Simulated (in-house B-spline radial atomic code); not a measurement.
**Rn⁴³⁺: excited configurations**

Aim: the energies of several excited configurations of Rn⁴³⁺ above a reference configuration, each from its own self-consistent run.

The numbers are computed with in-house B-spline radial atomic code version 1 (Dirac-Hartree-Fock, average of configuration, Fermi nucleus, basis-set limit), except any that are marked as measured or tabulated.

## Step 1: Starting point

```
element       : radon (Z = 86)
charge        : +43
electrons     : 43
configuration : [Kr] 4d7
Hamiltonian   : Dirac-Coulomb
nucleus       : Fermi, rms radius 5.691 fm
```

Outer shells as boxes (Hund's rule):

[Kr] 4d7
```
[Kr] core
4d [↑↓][↑↓][↑ ][↑ ][↑ ]
```

The boxes only draw the lowest term's filling; these runs average over all states of the configuration.

Input settings:

```ini
Z = 86
electrons = 43.0
configuration = [Kr] 4d7
hamiltonian = dirac
method = hf
spin_polarised = False
nucleus = fermi
rms_radius = 5.6915
mass_number = 222
atomic_mass = 222.017576017
speed_of_light = 137.035999084
```

The reference is known from an earlier run: -22418.193899 hartree in all. Up to eight levels, counted from the top:

```csv
orbital,occupation,energy (eV),<r> (bohr)
3p3/2,4,-5507.83,0.1680
3d3/2,4,-4998.24,0.1457
3d5/2,6,-4864.71,0.1506
4s1/2,2,-2839.95,0.3316
4p1/2,2,-2692.91,0.3282
4p3/2,4,-2494.73,0.3530
4d3/2,2.8,-2269.46,0.3422
4d5/2,4.2,-2229.15,0.3493
```

## Step 2: Run with [Ar] 3d10 4s2 4p5 4d7 8d1

The settings differ from step 1 so:

```diff
@@ -2,3 +2,3 @@
 electrons = 43.0
-configuration = [Kr] 4d7
+configuration = [Ar] 3d10 4s2 4p5 4d7 8d1
 hamiltonian = dirac
```

Main fields of the result record, rounded:

```text
{
  "status": "converged",
  "iterations": 8,
  "energy [hartree]": {"total": -22341.29247, "kinetic": 26671.6926883, "nuclear": -53651.260635, "coulomb": 4965.67676623, "exact_exchange": -327.40128962},
  "breit [hartree]": {"gaunt": 32.16675, "retardation": -3.365086, "frequency_dependence": -0.715847},
  "qed [hartree]": {"self_energy": 25.47322, "uehling": -5.757239, "wichmann_kroll": 0.2823833},
  "recoil [hartree]": 0.03366433,
  "total_with_corrections [hartree]": -22293.1746218,
  "orbitals [hartree, bohr; first row names the columns]": [
    ["name", "occ", "eps", "<r>"],
    ["1s1/2", 2.0, -3716.3815, 0.015043],
    ["2s1/2", 2.0, -743.86752, 0.06248],
    ["2p1/2", 2.0, -717.43282, 0.051084],
    ["2p3/2", 4.0, -616.17188, 0.060458],
    ["3s1/2", 2.0, -240.08043, 0.16088],
    ["3p1/2", 2.0, -228.29285, 0.15187],
    ["3p3/2", 4.0, -204.62536, 0.16806],
    ["3d3/2", 4.0, -185.98259, 0.14553],
    ["3d5/2", 6.0, -181.06339, 0.15038],
    ["4s1/2", 2.0, -105.94048, 0.33043],
    ["4p1/2", 1.6667, -100.72266, 0.32668],
    ["4p3/2", 3.3333, -93.379775, 0.35119],
    ["4d3/2", 2.8, -85.074905, 0.34025],
    ["4d5/2", 4.2, -83.577285, 0.34727],
    ["8d3/2", 0.4, -17.230883, 1.8518],
    ["8d5/2", 0.6, -17.103913, 1.866]
  ],
  "sum_r [bohr^k]": {"-1": 623.9386, "1": 9.928764, "2": 6.274181},
  "energy_minus_base [hartree]": 76.9014293,
  "energy_minus_base_with_corrections [hartree]": 76.7776043
}
```

It took 0.6 s on 1 thread, shared host.

energy_minus_base is the energy less that of the reference run.

## Step 3: [Kr] 4d6 5f1

The settings differ from step 2 so:

```diff
@@ -2,3 +2,3 @@
 electrons = 43.0
-configuration = [Ar] 3d10 4s2 4p5 4d7 8d1
+configuration = [Kr] 4d6 5f1
 hamiltonian = dirac
```

Results of the run:

```text
{
  "status": "converged",
  "iterations": 8,
  "energy [hartree]": {"total": -22379.3002526, "kinetic": 26718.376852, "nuclear": -53783.4263142, "coulomb": 5015.11972701, "exact_exchange": -329.370517397},
  "breit [hartree]": {"gaunt": 32.24777, "retardation": -3.377208, "frequency_dependence": -0.7211713},
  "qed [hartree]": {"self_energy": 25.48628, "uehling": -5.758263, "wichmann_kroll": 0.2824514},
  "recoil [hartree]": 0.03369531,
  "total_with_corrections [hartree]": -22331.106698,
  "orbitals [hartree, bohr; first row names the columns]": [
    ["name", "occ", "eps", "<r>"],
    ["1s1/2", 2.0, -3714.948, 0.015043],
    ["2s1/2", 2.0, -742.65663, 0.062482],
    ["2p1/2", 2.0, -716.20484, 0.051083],
    ["2p3/2", 4.0, -614.96374, 0.060456],
    ["3s1/2", 2.0, -238.91618, 0.16089],
    ["3p1/2", 2.0, -227.14393, 0.15174],
    ["3p3/2", 4.0, -203.48139, 0.16788],
    ["3d3/2", 4.0, -184.79557, 0.14557],
    ["3d5/2", 6.0, -179.87714, 0.15042],
    ["4s1/2", 2.0, -105.05825, 0.33076],
    ["4p1/2", 2.0, -99.632628, 0.32725],
    ["4p3/2", 4.0, -92.302637, 0.35195],
    ["4d3/2", 2.4, -84.1328, 0.34082],
    ["4d5/2", 3.6, -82.639435, 0.34792],
    ["5f5/2", 0.42857, -43.671415, 0.61906],
    ["5f7/2", 0.57143, -43.499532, 0.62219]
  ],
  "sum_r [bohr^k]": {"-1": 625.4754, "1": 8.695817, "2": 2.841304},
  "energy_minus_base [hartree]": 38.8936467,
  "energy_minus_base_with_corrections [hartree]": 38.8455281
}
```

Run time: 0.6 s. Hardware: 1 thread, shared host.

## Step 4: [Kr] 4d6 7g1

The settings differ from step 3 so:

```diff
@@ -2,3 +2,3 @@
 electrons = 43.0
-configuration = [Kr] 4d6 5f1
+configuration = [Kr] 4d6 7g1
 hamiltonian = dirac
```

Results of the run:

```text
{
  "status": "converged",
  "iterations": 8,
  "energy [hartree]": {"total": -22356.1090668, "kinetic": 26695.4677572, "nuclear": -53698.4742019, "coulomb": 4975.92691915, "exact_exchange": -329.029541193},
  "breit [hartree]": {"gaunt": 32.23912, "retardation": -3.374697, "frequency_dependence": -0.7213741},
  "qed [hartree]": {"self_energy": 25.48779, "uehling": -5.758499, "wichmann_kroll": 0.282463},
  "recoil [hartree]": 0.03370748,
  "total_with_corrections [hartree]": -22307.9205601,
  "orbitals [hartree, bohr; first row names the columns]": [
    ["name", "occ", "eps", "<r>"],
    ["1s1/2", 2.0, -3715.9432, 0.015044],
    ["2s1/2", 2.0, -743.67003, 0.062482],
    ["2p1/2", 2.0, -717.2147, 0.051084],
    ["2p3/2", 4.0, -615.97643, 0.060456],
    ["3s1/2", 2.0, -239.88706, 0.16085],
    ["3p1/2", 2.0, -228.11964, 0.1517],
    ["3p3/2", 4.0, -204.4423, 0.16783],
    ["3d3/2", 4.0, -185.77247, 0.14552],
    ["3d5/2", 6.0, -180.85082, 0.15037],
    ["4s1/2", 2.0, -105.87429, 0.33043],
    ["4p1/2", 2.0, -100.45101, 0.32688],
    ["4p3/2", 4.0, -93.10053, 0.35149],
    ["4d3/2", 2.4, -84.940062, 0.34024],
    ["4d5/2", 3.6, -83.441155, 0.34731],
    ["7g7/2", 0.44444, -20.388603, 1.3849],
    ["7g9/2", 0.55556, -20.365538, 1.387]
  ],
  "sum_r [bohr^k]": {"-1": 624.4876, "1": 9.453213, "2": 4.57718},
  "energy_minus_base [hartree]": 62.0848325,
  "energy_minus_base_with_corrections [hartree]": 62.031666
}
```

It took 0.66 s on 1 thread, shared host.

## Step 5: Configuration [Kr] 4d6 6f1

The settings differ from step 4 so:

```diff
@@ -2,3 +2,3 @@
 electrons = 43.0
-configuration = [Kr] 4d6 7g1
+configuration = [Kr] 4d6 6f1
 hamiltonian = dirac
```

Results of the run:

```text
{
  "status": "converged",
  "iterations": 8,
  "energy [hartree]": {"total": -22365.3304186, "kinetic": 26704.6157074, "nuclear": -53731.5852532, "coulomb": 4990.80780429, "exact_exchange": -329.168677014},
  "breit [hartree]": {"gaunt": 32.24432, "retardation": -3.376174, "frequency_dependence": -0.7212874},
  "qed [hartree]": {"self_energy": 25.48714, "uehling": -5.758396, "wichmann_kroll": 0.2824579},
  "recoil [hartree]": 0.03369625,
  "total_with_corrections [hartree]": -22317.1386583,
  "orbitals [hartree, bohr; first row names the columns]": [
    ["name", "occ", "eps", "<r>"],
    ["1s1/2", 2.0, -3715.555, 0.015044],
    ["2s1/2", 2.0, -743.27463, 0.062482],
    ["2p1/2", 2.0, -716.82056, 0.051083],
    ["2p3/2", 4.0, -615.58136, 0.060456],
    ["3s1/2", 2.0, -239.51976, 0.16087],
    ["3p1/2", 2.0, -227.74931, 0.15172],
    ["3p3/2", 4.0, -204.07986, 0.16785],
    ["3d3/2", 4.0, -185.40067, 0.14554],
    ["3d5/2", 6.0, -180.48084, 0.15039],
    ["4s1/2", 2.0, -105.57338, 0.33055],
    ["4p1/2", 2.0, -100.14887, 0.32701],
    ["4p3/2", 4.0, -92.805399, 0.35164],
    ["4d3/2", 2.4, -84.640846, 0.34043],
    ["4d5/2", 3.6, -83.143802, 0.3475],
    ["6f5/2", 0.42857, -29.653734, 0.97691],
    ["6f7/2", 0.57143, -29.556912, 0.98076]
  ],
  "sum_r [bohr^k]": {"-1": 624.8726, "1": 9.049, "2": 3.486834},
  "energy_minus_base [hartree]": 52.8634807,
  "energy_minus_base_with_corrections [hartree]": 52.8135678
}
```

Run time: 0.63 s. Hardware: 1 thread, shared host.

## Step 6: [Ar] 3d10 4s2 4p5 4d7 7s1

The settings differ from step 5 so:

```diff
@@ -2,3 +2,3 @@
 electrons = 43.0
-configuration = [Kr] 4d6 6f1
+configuration = [Ar] 3d10 4s2 4p5 4d7 7s1
 hamiltonian = dirac
```

Results of the run:

```text
{
  "status": "converged",
  "iterations": 8,
  "energy [hartree]": {"total": -22349.958478, "kinetic": 26683.2970948, "nuclear": -53682.6426846, "coulomb": 4976.87624703, "exact_exchange": -327.489135238},
  "breit [hartree]": {"gaunt": 32.17555, "retardation": -3.36588, "frequency_dependence": -0.7156084},
  "qed [hartree]": {"self_energy": 25.48667, "uehling": -5.760273, "wichmann_kroll": 0.2825251},
  "recoil [hartree]": 0.03369255,
  "total_with_corrections [hartree]": -22301.8217997,
  "orbitals [hartree, bohr; first row names the columns]": [
    ["name", "occ", "eps", "<r>"],
    ["1s1/2", 2.0, -3716.0758, 0.015043],
    ["2s1/2", 2.0, -743.59554, 0.062479],
    ["2p1/2", 2.0, -717.15106, 0.051084],
    ["2p3/2", 4.0, -615.89363, 0.060459],
    ["3s1/2", 2.0, -239.82059, 0.16087],
    ["3p1/2", 2.0, -228.02629, 0.15188],
    ["3p3/2", 4.0, -204.35996, 0.16806],
    ["3d3/2", 4.0, -185.71434, 0.14553],
    ["3d5/2", 6.0, -180.79552, 0.15039],
    ["4s1/2", 2.0, -105.69753, 0.33043],
    ["4p1/2", 1.6667, -100.47251, 0.32672],
    ["4p3/2", 3.3333, -93.13197, 0.35124],
    ["4d3/2", 2.8, -84.823562, 0.34032],
    ["4d5/2", 4.2, -83.326649, 0.34735],
    ["7s1/2", 1.0, -25.820936, 1.2824]
  ],
  "sum_r [bohr^k]": {"-1": 624.3036, "1": 9.351652, "2": 4.231264},
  "energy_minus_base [hartree]": 68.2354213,
  "energy_minus_base_with_corrections [hartree]": 68.1304264
}
```

Run time: 0.53 s. Hardware: 1 thread, shared host.

## Step 7: Energies above the reference

| net move | configuration | energy above the reference (eV) | with Breit, QED, recoil (eV) | largest <r> (bohr) |
| --- | --- | --- | --- | --- |
| 4d → 5f | [Kr] 4d6 5f1 | 1058.35 | 1057.04 | 0.622 |
| 4d → 6f | [Kr] 4d6 6f1 | 1438.49 | 1437.13 | 0.981 |
| 4d → 7g | [Kr] 4d6 7g1 | 1689.41 | 1687.97 | 1.39 |
| 4p → 7s | [Ar] 3d10 4s2 4p5 4d7 7s1 | 1856.78 | 1853.92 | 1.28 |
| 4p → 8d | [Ar] 3d10 4s2 4p5 4d7 8d1 | 2092.59 | 2089.23 | 1.87 |

Quantum defects of the promoted electron, δ = n − ζ/√(−2ε) with ζ = 44 and ε its orbital energy in hartree:

| promotion | δ |
| --- | --- |
| 4d → 5f | 0.287 |
| 4d → 6f | 0.281 |
| 4d → 7g | 0.107 |
| 4p → 7s | 0.877 |
| 4p → 8d | 0.488 |

What this shows: The lowest of them is 4d → 5f at 1058.35 eV and the highest 4p → 8d at 2092.59 eV. The defect is largest for 7s (0.88) and least for 7g (0.11): low angular momentum penetrates the core, high angular momentum stays outside it. Two partly filled shells share a symmetry and can mix in the average, which may lower the energy, for: 4p → 8d. These are averages over configurations, without correlation, not spectroscopic levels.
